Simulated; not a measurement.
# H6InNO3: one molecule under many settings

How do the results and run time of H6InNO3 respond when the settings are drawn wide?

Computed with an electronic-structure code, Gaussian basis. Level: the settings change from run to run.

1 further run of the same task is left out (for a known fault of the program). Runs told in other sessions of the task aren't counted.

## (1) The geometry

An earlier PBE0-D4 in a triple-zeta def2 set relaxation fixed the geometry. In takes a core potential in def2 sets; no spin-orbit term is included.

SMILES `[NH3+][In-]([OH])([OH])[OH]`, 11 atoms, charge 0, spin multiplicity 1.

Atoms are counted from 1 here; the program's logs count them from 0.

Bond lengths: N1–In2 2.302 Å, N1–H6 1.014 Å, N1–H7 1.014 Å, N1–H8 1.014 Å, In2–O3 2.001 Å, In2–O4 2.001 Å, In2–O5 2.001 Å, O3–H9 0.959 Å, O4–H10 0.959 Å, O5–H11 0.959 Å. Angles: In2–N1–H6 109.9°, In2–N1–H7 110.0°, In2–N1–H8 110.0°, H6–N1–H7 109.0°, H6–N1–H8 109.0°, H7–N1–H8 109.0°, N1–In2–O3 96.2°, N1–In2–O4 96.1°, N1–In2–O5 96.3°, O3–In2–O4 118.8°, O3–In2–O5 118.8°, O4–In2–O5 118.9°, In2–O3–H9 112.3°, In2–O4–H10 112.3°, In2–O5–H11 112.3°.

Coordinates:

```tsv
atom	x (Å)	y (Å)	z (Å)
N1	-1.41109	0.56487	0.53338
In2	0.60570	-0.24745	-0.22362
O3	1.18970	-1.03907	1.51930
O4	1.35392	1.52408	-0.77820
O5	-0.15704	-1.45549	-1.62507
H6	-1.43575	1.57348	0.43337
H7	-1.53521	0.32709	1.51108
H8	-2.17073	0.16143	-0.00331
H9	2.00366	-0.64738	1.84242
H10	1.55541	1.55728	-1.71556
H11	0.06683	-2.37594	-1.47328
```

## (2) r2SCAN0/ANO-RCC-VTZP

Options: coordinates scaled by 0.92.

Contents of in.yaml:

```yaml
crystal:
  periodic: [false, false, false]
  atoms:
    - {symbol: N, position_ang: [-1.298204, 0.519683, 0.490707]}
    - {symbol: In, position_ang: [0.557244, -0.227656, -0.205735]}
    - {symbol: O, position_ang: [1.094522, -0.955948, 1.397751]}
    - {symbol: O, position_ang: [1.245608, 1.402150, -0.715941]}
    - {symbol: O, position_ang: [-0.144476, -1.339051, -1.495062]}
    - {symbol: H, position_ang: [-1.320890, 1.447602, 0.398700]}
    - {symbol: H, position_ang: [-1.412392, 0.300922, 1.390197]}
    - {symbol: H, position_ang: [-1.997070, 0.148519, -0.003050]}
    - {symbol: H, position_ang: [1.843368, -0.595588, 1.695030]}
    - {symbol: H, position_ang: [1.430976, 1.432700, -1.578319]}
    - {symbol: H, position_ang: [0.061481, -2.185866, -1.355420]}
basis:
  gaussian: {orbitals: ANO-RCC-VTZP}
hamiltonian: {xc: {name: r2SCAN0}}
```

Command:

```console
> dft run in.yaml --threads 4 --pin off --events-out ev --progress --plain --max-ram 10444MiB
```

Log:

```text
Functional definition: r2SCAN0
  name "r2SCAN0"
  cite "Bursch, Neugebauer, Ehlert & Grimme, J. Chem. Phys. 156, 134105 (2022) doi:10.1063/5.0086040"
  cite "Furness, Kaplan, Ning, Perdew & Sun, J. Phys. Chem. Lett. 11, 8208 (2020) doi:10.1021/acs.jpclett.0c02405"
  cite "Furness, Kaplan, Ning, Perdew & Sun, J. Phys. Chem. Lett. 11, 9248 (2020) doi:10.1021/acs.jpclett.0c03077"
  parent r2scan
  parameter a = 0.25
  parameter k0 = 0.174
  parameter k1 = 0.065
  parameter a1 = 4.9479
  exchange = (1 - a)*r2scan_x(k0 = k0, k1 = k1, a1 = a1) + a*exact_x
  correlation = r2scan_c
2002 factors; their error is unknown
mean field evaluation 1: about -167741.1625 eV, gradient 1.1e2 eV
mean field evaluation 2: about -167717.7998 eV, gradient 1.6e2 eV
mean field evaluation 4: about -167760.2776 eV, gradient 6.1e0 eV
mean field evaluation 8: about -167760.3385 eV, gradient 6.8e-2 eV
mean field evaluation 16: about -167760.4710 eV, gradient 5.9e-5 eV
mean field -167760.47096540 eV, -6165.0835958471 hartree, gradient 5.9e-5 eV, S^2 0.000000; 0 other end points of the search recorded, 0 dependent functions left out
reference -167760.47098998 eV, -6165.0835967503 hartree; 43, 43 occupied and 229, 229 virtual orbitals, 2002 factors
Total energy: -167760.47098998 eV, -6165.0835967503 hartree
Relativity: scalar
```

Run time: 7.5 s. Hardware: 4 threads of Intel Xeon 6975P-C, shared host; peak memory 0.97 GiB.

## (3) HSE06/def2-SVPD

Options: multiplicity 3.

Contents of in.yaml:

```yaml
crystal:
  periodic: [false, false, false]
  atoms:
    - {symbol: N, position_ang: [-1.411092, 0.564873, 0.533378]}
    - {symbol: In, position_ang: [0.605700, -0.247452, -0.223625]}
    - {symbol: O, position_ang: [1.189698, -1.039073, 1.519295]}
    - {symbol: O, position_ang: [1.353922, 1.524076, -0.778196]}
    - {symbol: O, position_ang: [-0.157039, -1.455490, -1.625067]}
    - {symbol: H, position_ang: [-1.435750, 1.573480, 0.433369]}
    - {symbol: H, position_ang: [-1.535209, 0.327089, 1.511083]}
    - {symbol: H, position_ang: [-2.170728, 0.161434, -0.003315]}
    - {symbol: H, position_ang: [2.003661, -0.647378, 1.842424]}
    - {symbol: H, position_ang: [1.555409, 1.557283, -1.715564]}
    - {symbol: H, position_ang: [0.066827, -2.375941, -1.473282]}
basis:
  gaussian: {orbitals: def2-SVPD}
magnetization: {spin_polarized: true, initial_magnetization: 2}
hamiltonian: {xc: {name: HSE06}}
```

The command is unchanged.

Log, cut to the lines that bear on the results:

```text
Functional definition: HSE06
  name "HSE06"
  cite "Heyd, Scuseria & Ernzerhof, J. Chem. Phys. 118, 8207 (2003) doi:10.1063/1.1564060"
  cite "Krukau, Vydrov, Izmaylov & Scuseria, J. Chem. Phys. 125, 224106 (2006) doi:10.1063/1.2404663"
  cite "Heyd & Scuseria, J. Chem. Phys. 120, 7274 (2004) doi:10.1063/1.1668634"
  cite "Ernzerhof & Perdew, J. Chem. Phys. 109, 3313 (1998) doi:10.1063/1.476928"
  cite "Perdew, Burke & Ernzerhof, Phys. Rev. Lett. 77, 3865 (1996) doi:10.1103/PhysRevLett.77.3865"
  parent pbe
[...]
  # The whole range is PBE's own exchange, as in plane waves. The composition of these papers is wPBEh.
[...]
1529 factors; their error is unknown
197 factors; integrals over basis functions are off by at most 3.1e-7 eV
[...]
mean field -12885.73812278 eV, -473.5421417453 hartree, gradient 2.0e-6 eV, S^2 2.012462; 18 other end points of the search recorded, 0 dependent functions left out
reference -12885.73820954 eV, -473.5421449335 hartree; 30, 28 occupied and 139, 141 virtual orbitals, 1529 factors
Total energy: -12885.73820954 eV, -473.5421449335 hartree
```

It took 40 s on 4 threads of Intel Xeon 6975P-C, shared host; peak memory 0.98 GiB.

⟨S²⟩ 2.012.

## (4) PBEsol/def2-TZVP

This run has atoms shaken by 0.08 Å, finite nuclei, D3(BJ) with three-body dispersion, high accuracy.

Contents of in.yaml:

```yaml
crystal:
  periodic: [false, false, false]
  atoms:
    - {symbol: N, position_ang: [-1.467667, 0.548153, 0.420965]}
    - {symbol: In, position_ang: [0.655381, -0.207330, -0.252502]}
    - {symbol: O, position_ang: [1.094558, -1.155201, 1.406755]}
    - {symbol: O, position_ang: [1.403807, 1.562345, -0.718936]}
    - {symbol: O, position_ang: [0.010635, -1.343201, -1.614318]}
    - {symbol: H, position_ang: [-1.412711, 1.701528, 0.437753]}
    - {symbol: H, position_ang: [-1.714979, 0.234892, 1.361741]}
    - {symbol: H, position_ang: [-2.188343, 0.131789, 0.146607]}
    - {symbol: H, position_ang: [1.925863, -0.584598, 1.826815]}
    - {symbol: H, position_ang: [1.643436, 1.413485, -1.847720]}
    - {symbol: H, position_ang: [-0.005751, -2.193868, -1.494622]}
basis:
  gaussian: {orbitals: def2-TZVP, nuclear_model: gaussian}
hamiltonian: {xc: {name: PBEsol}, dispersion: d3bjatm}
accuracy: high
output: {forces: true}
```

Launched as before.

Log, cut to the lines that bear on the results:

```text
Functional definition: PBEsol
  name "PBEsol"
  cite "Perdew et al., Phys. Rev. Lett. 100, 136406 (2008) doi:10.1103/PhysRevLett.100.136406"
  cite "Perdew, Burke & Ernzerhof, Phys. Rev. Lett. 77, 3865 (1996) doi:10.1103/PhysRevLett.77.3865"
  parent pbesol
[...]
3993 factors; integrals over basis functions are off by at most 3.8e-8 eV
[...]
mean field -12864.84463340 eV, -472.7743201725 hartree, gradient 5.1e-8 eV, S^2 0.000000; 0 other end points of the search recorded, 0 dependent functions left out
[...]
reference -12864.84464063 eV, -472.7743204384 hartree; 29, 29 occupied and 181, 181 virtual orbitals, 3993 factors
Total energy: -12864.92556509 eV, -472.7772943572 hartree
Atom 0 at    -1.467667     0.548153     0.420965 Å, force     8.037669     7.078033     4.433004 eV/Å
Atom 1 at     0.655381    -0.207330    -0.252502 Å, force     0.000861     1.090474     1.121277 eV/Å
Atom 2 at     1.094558    -1.155201     1.406755 Å, force     3.330578     1.671688     2.500531 eV/Å
Atom 3 at     1.403807     1.562345    -0.718936 Å, force     1.268477    -0.033456    -4.946396 eV/Å
Atom 4 at     0.010635    -1.343201    -1.614318 Å, force    -0.813142     6.464136    -3.268875 eV/Å
Atom 5 at    -1.412711     1.701528     0.437753 Å, force    -0.815757    -3.802185    -0.326987 eV/Å
Atom 6 at    -1.714979     0.234892     1.361741 Å, force     1.367415     0.553184     1.446729 eV/Å
Atom 7 at    -2.188343     0.131789     0.146607 Å, force    -8.445521    -3.675720    -5.549888 eV/Å
Atom 8 at     1.925863    -0.584598     1.826815 Å, force    -2.897465    -2.124678    -1.301046 eV/Å
Atom 9 at     1.643436     1.413485    -1.847720 Å, force    -0.980029     0.778129     4.705180 eV/Å
Atom 10 at    -0.005751    -2.193868    -1.494622 Å, force    -0.053087    -7.999606     1.186471 eV/Å
Dipole moment:    -0.662335     0.261884     0.243910 e Å
```

Wall time 7.5 s (4 threads of Intel Xeon 6975P-C, shared host); peak memory 1.1 GiB.

Largest force 11.591 eV/Å, dipole 3.62 D.

## (5) B97/ANO-RCC-VTZP

This run has atoms shaken by 0.03 Å, the search for lower states set to light.

Contents of in.yaml:

```yaml
crystal:
  periodic: [false, false, false]
  atoms:
    - {symbol: N, position_ang: [-1.384844, 0.544290, 0.538436]}
    - {symbol: In, position_ang: [0.636840, -0.199358, -0.262049]}
    - {symbol: O, position_ang: [1.176949, -0.977886, 1.535547]}
    - {symbol: O, position_ang: [1.331824, 1.495825, -0.743798]}
    - {symbol: O, position_ang: [-0.115328, -1.421041, -1.559250]}
    - {symbol: H, position_ang: [-1.412400, 1.588284, 0.440613]}
    - {symbol: H, position_ang: [-1.523510, 0.365878, 1.497147]}
    - {symbol: H, position_ang: [-2.162656, 0.135218, -0.001642]}
    - {symbol: H, position_ang: [1.964903, -0.588458, 1.882076]}
    - {symbol: H, position_ang: [1.592823, 1.565557, -1.646243]}
    - {symbol: H, position_ang: [0.092086, -2.380209, -1.508025]}
basis:
  gaussian: {orbitals: ANO-RCC-VTZP}
hamiltonian: {xc: {name: B97}}
scf: {lower_state_search: light}
```

The command is unchanged.

Log, cut to the lines that bear on the results:

```text
Functional definition: B97
  name "B97"
  cite "Becke, J. Chem. Phys. 107, 8554 (1997) doi:10.1063/1.475007"
[...]
      + integral(e_c_pw_opposite_spin*poly(b97_u_opposite, cos0, cos1, cos2))
1968 factors; their error is unknown
[...]
mean field -167761.80040955 eV, -6165.1324520186 hartree, gradient 7.1e-5 eV, S^2 0.000000; 0 other end points of the search recorded, 0 dependent functions left out
reference -167761.80046575 eV, -6165.1324540836 hartree; 43, 43 occupied and 229, 229 virtual orbitals, 1968 factors
Total energy: -167761.80046575 eV, -6165.1324540836 hartree
Relativity: scalar
```

It took 10 s on 4 threads of Intel Xeon 6975P-C, shared host; peak memory 1 GiB.

## (6) CAM-B3LYP/STO-3G

This run has charge -1, multiplicity 2, D3(BJ) with three-body dispersion, high accuracy, the search for lower states set to off.

Contents of in.yaml:

```yaml
crystal:
  periodic: [false, false, false]
  atoms:
    - {symbol: N, position_ang: [-1.411092, 0.564873, 0.533378]}
    - {symbol: In, position_ang: [0.605700, -0.247452, -0.223625]}
    - {symbol: O, position_ang: [1.189698, -1.039073, 1.519295]}
    - {symbol: O, position_ang: [1.353922, 1.524076, -0.778196]}
    - {symbol: O, position_ang: [-0.157039, -1.455490, -1.625067]}
    - {symbol: H, position_ang: [-1.435750, 1.573480, 0.433369]}
    - {symbol: H, position_ang: [-1.535209, 0.327089, 1.511083]}
    - {symbol: H, position_ang: [-2.170728, 0.161434, -0.003315]}
    - {symbol: H, position_ang: [2.003661, -0.647378, 1.842424]}
    - {symbol: H, position_ang: [1.555409, 1.557283, -1.715564]}
    - {symbol: H, position_ang: [0.066827, -2.375941, -1.473282]}
basis:
  gaussian: {orbitals: STO-3G}
total_charge: -1
magnetization: {spin_polarized: true, initial_magnetization: 1}
hamiltonian: {xc: {name: CAM-B3LYP}, dispersion: d3bjatm}
accuracy: high
scf: {lower_state_search: off}
output: {forces: true}
```

Same command.

Log:

```text
Functional definition: CAM-B3LYP
  name "CAM-B3LYP"
  cite "Yanai, Tew & Handy, Chem. Phys. Lett. 393, 51 (2004) doi:10.1016/j.cplett.2004.06.011"
  cite "Iikura, Tsuneda, Yanai & Hirao, J. Chem. Phys. 115, 3540 (2001) doi:10.1063/1.1383587"
  cite "Becke, Phys. Rev. A 38, 3098 (1988) doi:10.1103/PhysRevA.38.3098"
  cite "Lee, Yang & Parr, Phys. Rev. B 37, 785 (1988) doi:10.1103/PhysRevB.37.785"
  cite "Vosko, Wilk & Nusair, Can. J. Phys. 58, 1200 (1980) doi:10.1139/p80-159"
  parameter alpha = 0.19
  parameter beta = 0.46
  parameter omega = 0.33/bohr
  parameter ac = 0.81
  # Exact exchange under (alpha + beta erf(omega r))/r, Becke's under what is left of 1/r.
  exchange = (1 - alpha - beta)*b88_x + beta*b88_x_sr(omega) + alpha*exact_x + beta*exact_x_lr(omega)
  correlation = (1 - ac)*vwn5_c + ac*lyp_c
these checks for a lower state are left out or cut short: stability, starts, cluster_reference, orbital_swaps, neighbouring_geometries, increment
1114 factors; integrals over basis functions are off by at most 4.1e-9 eV
295 factors; integrals over basis functions are off by at most 8.4e-10 eV
mean field evaluation 1: about -162305.6717 eV, gradient 2.1e1 eV
mean field evaluation 2: about -162307.6126 eV, gradient 1.6e1 eV
mean field evaluation 4: about -162309.2483 eV, gradient 5.4e-1 eV
mean field evaluation 8: about -162309.2746 eV, gradient 3.6e-2 eV
mean field evaluation 16: about -162309.2747 eV, gradient 4.8e-5 eV
mean field -162309.27471773 eV, -5964.7558286989 hartree, gradient 3.0e-8 eV, S^2 0.756975; 0 other end points of the search recorded, 0 dependent functions left out
the calculation of the forces begins
reference -162309.27473610 eV, -5964.7558293737 hartree; 44, 43 occupied and 9, 10 virtual orbitals, 1114 factors
Total energy: -162309.43602644 eV, -5964.7617566846 hartree
Atom 0 at    -1.411092     0.564873     0.533378 Å, force     1.373889    -0.555362    -0.515690 eV/Å
Atom 1 at     0.605700    -0.247452    -0.223625 Å, force     2.090308    -0.838597    -0.783848 eV/Å
Atom 2 at     1.189698    -1.039073     1.519295 Å, force    -3.973579    -2.178763    -0.462300 eV/Å
Atom 3 at     1.353922     1.524076    -0.778196 Å, force    -0.926099     0.963631     4.357041 eV/Å
Atom 4 at    -0.157039    -1.455490    -1.625067 Å, force    -1.867704     3.923592    -1.368482 eV/Å
Atom 5 at    -1.435750     1.573480     0.433369 Å, force    -0.083116     2.083692    -0.191881 eV/Å
Atom 6 at    -1.535209     0.327089     1.511083 Å, force    -0.289396    -0.475258     2.021593 eV/Å
Atom 7 at    -2.170728     0.161434    -0.003315 Å, force    -1.594910    -0.814331    -1.090927 eV/Å
Atom 8 at     2.003661    -0.647378     1.842424 Å, force     3.485282     2.027081     1.051762 eV/Å
Atom 9 at     1.555409     1.557283    -1.715564 Å, force     0.644204    -0.279218    -4.105628 eV/Å
Atom 10 at     0.066827    -2.375941    -1.473282 Å, force     1.141121    -3.856467     1.088363 eV/Å
Dipole moment:    -1.009182     0.406868     0.379035 e Å
Checks for a lower state left out: stability, starts, cluster_reference, orbital_swaps, neighbouring_geometries, increment
```

Wall time 3.2 s (4 threads of Intel Xeon 6975P-C, shared host).

Largest force 4.557 eV/Å, ⟨S²⟩ 0.757.

## (7) B2PLYP/def2-mTZVP

Changes to in.yaml since step 6:

```diff
@@ -15,8 +15,3 @@
 basis:
-  gaussian: {orbitals: STO-3G}
-total_charge: -1
-magnetization: {spin_polarized: true, initial_magnetization: 1}
-hamiltonian: {xc: {name: CAM-B3LYP}, dispersion: d3bjatm}
-accuracy: high
-scf: {lower_state_search: off}
-output: {forces: true}
+  gaussian: {orbitals: def2-mTZVP}
+hamiltonian: {xc: {name: B2PLYP}}
```

Launched as before.

Log, cut to the lines that bear on the results:

```text
Functional definition: B2PLYP
  name "B2PLYP"
  cite "Grimme, J. Chem. Phys. 124, 034108 (2006) doi:10.1063/1.2148954"
  cite "Becke, Phys. Rev. A 38, 3098 (1988) doi:10.1103/PhysRevA.38.3098"
  cite "Lee, Yang & Parr, Phys. Rev. B 37, 785 (1988) doi:10.1103/PhysRevB.37.785"
[...]
1440 factors; integrals over basis functions are off by at most 1.1e-3 eV
[...]
mean field -12885.63762951 eV, -473.5384486855 hartree, gradient 4.8e-6 eV, S^2 0.000000; 0 other end points of the search recorded, 0 dependent functions left out
8 core orbitals not correlated: weight in the atoms' cores, before any rotation towards them, 1.000 or more for the frozen orbitals, at most 0.000 for the correlated occupied ones
reference -12885.63784328 eV, -473.5384565415 hartree; 21, 21 occupied and 116, 116 virtual orbitals, 1440 factors
second order -31.38756448 eV of doubles, -0.00000000 eV of singles
Total energy: -12894.11248569 eV, -473.8498939058 hartree
```

It took 2.5 s on 4 threads of Intel Xeon 6975P-C, shared host; peak memory 0.39 GiB.

## (8) r2SCAN50/def2-TZVPP

Set apart from the defaults: charge -1, multiplicity 2, D3(BJ) dispersion, relativity set to scalar.

Changes to in.yaml since step 7:

```diff
@@ -15,3 +15,5 @@
 basis:
-  gaussian: {orbitals: def2-mTZVP}
-hamiltonian: {xc: {name: B2PLYP}}
+  gaussian: {orbitals: def2-TZVPP}
+total_charge: -1
+magnetization: {spin_polarized: true, initial_magnetization: 1}
+hamiltonian: {xc: {name: r2SCAN50}, dispersion: d3bj, pseudopotentials: {relativity: scalar}}
```

Same command.

Log, cut to the lines that bear on the results:

```text
Warning: the engine holds no damping parameters fitted to this dispersion correction and functional, so the run takes those fitted to r2scan50 beside the three-body term, which d3bj leaves out (hamiltonian.dispersion, under Limitations)
Functional definition: r2SCAN50
  name "r2SCAN50"
  cite "Bursch, Neugebauer, Ehlert & Grimme, J. Chem. Phys. 156, 134105 (2022) doi:10.1063/5.0086040"
  cite "Furness, Kaplan, Ning, Perdew & Sun, J. Phys. Chem. Lett. 11, 8208 (2020) doi:10.1021/acs.jpclett.0c02405"
  cite "Furness, Kaplan, Ning, Perdew & Sun, J. Phys. Chem. Lett. 11, 9248 (2020) doi:10.1021/acs.jpclett.0c03077"
  parent r2scan
[...]
1579 factors; their error is unknown
[...]
mean field -12906.39462558 eV, -474.3012542214 hartree, gradient 1.5e-5 eV, S^2 0.753784; 6 other end points of the search recorded, 0 dependent functions left out
reference -12906.39464939 eV, -474.3012550967 hartree; 30, 29 occupied and 228, 229 virtual orbitals, 1579 factors
Total energy: -12906.46652439 eV, -474.3038964541 hartree
Relativity: scalar
```

It took 17 s on 4 threads of Intel Xeon 6975P-C, shared host; peak memory 1.1 GiB.

⟨S²⟩ 0.754.

## (9) The runs in one table

```tsv
level	charge	multiplicity	geometry	functions	energy (eV)	time
r2SCAN0/ANO-RCC-VTZP	0	1	scaled	272	-167760.471	7.5 s
HSE06/def2-SVPD	0	3	relaxed	169	-12885.738	40 s
PBEsol/def2-TZVP	0	1	shaken	210	-12864.926	7.5 s
B97/ANO-RCC-VTZP	0	1	shaken	272	-167761.800	10 s
CAM-B3LYP/STO-3G	-1	2	relaxed	53	-162309.436	3.2 s
B2PLYP/def2-mTZVP	0	1	relaxed	145	-12894.112	2.5 s
r2SCAN50/def2-TZVPP	-1	2	relaxed	258	-12906.467	17 s
```

## (10) Outcome

| quantity | value |
| --- | --- |
| runs | 7 |
| quickest | B2PLYP/def2-mTZVP, 2.5 s |
| slowest | HSE06/def2-SVPD, 40 s |

What this shows: The runs differ in state or geometry as well as level, so their energies can't be set against each other. Run time spans a factor of 16, from B2PLYP/def2-mTZVP to HSE06/def2-SVPD. The jobs differ in tasks and options as well as level.
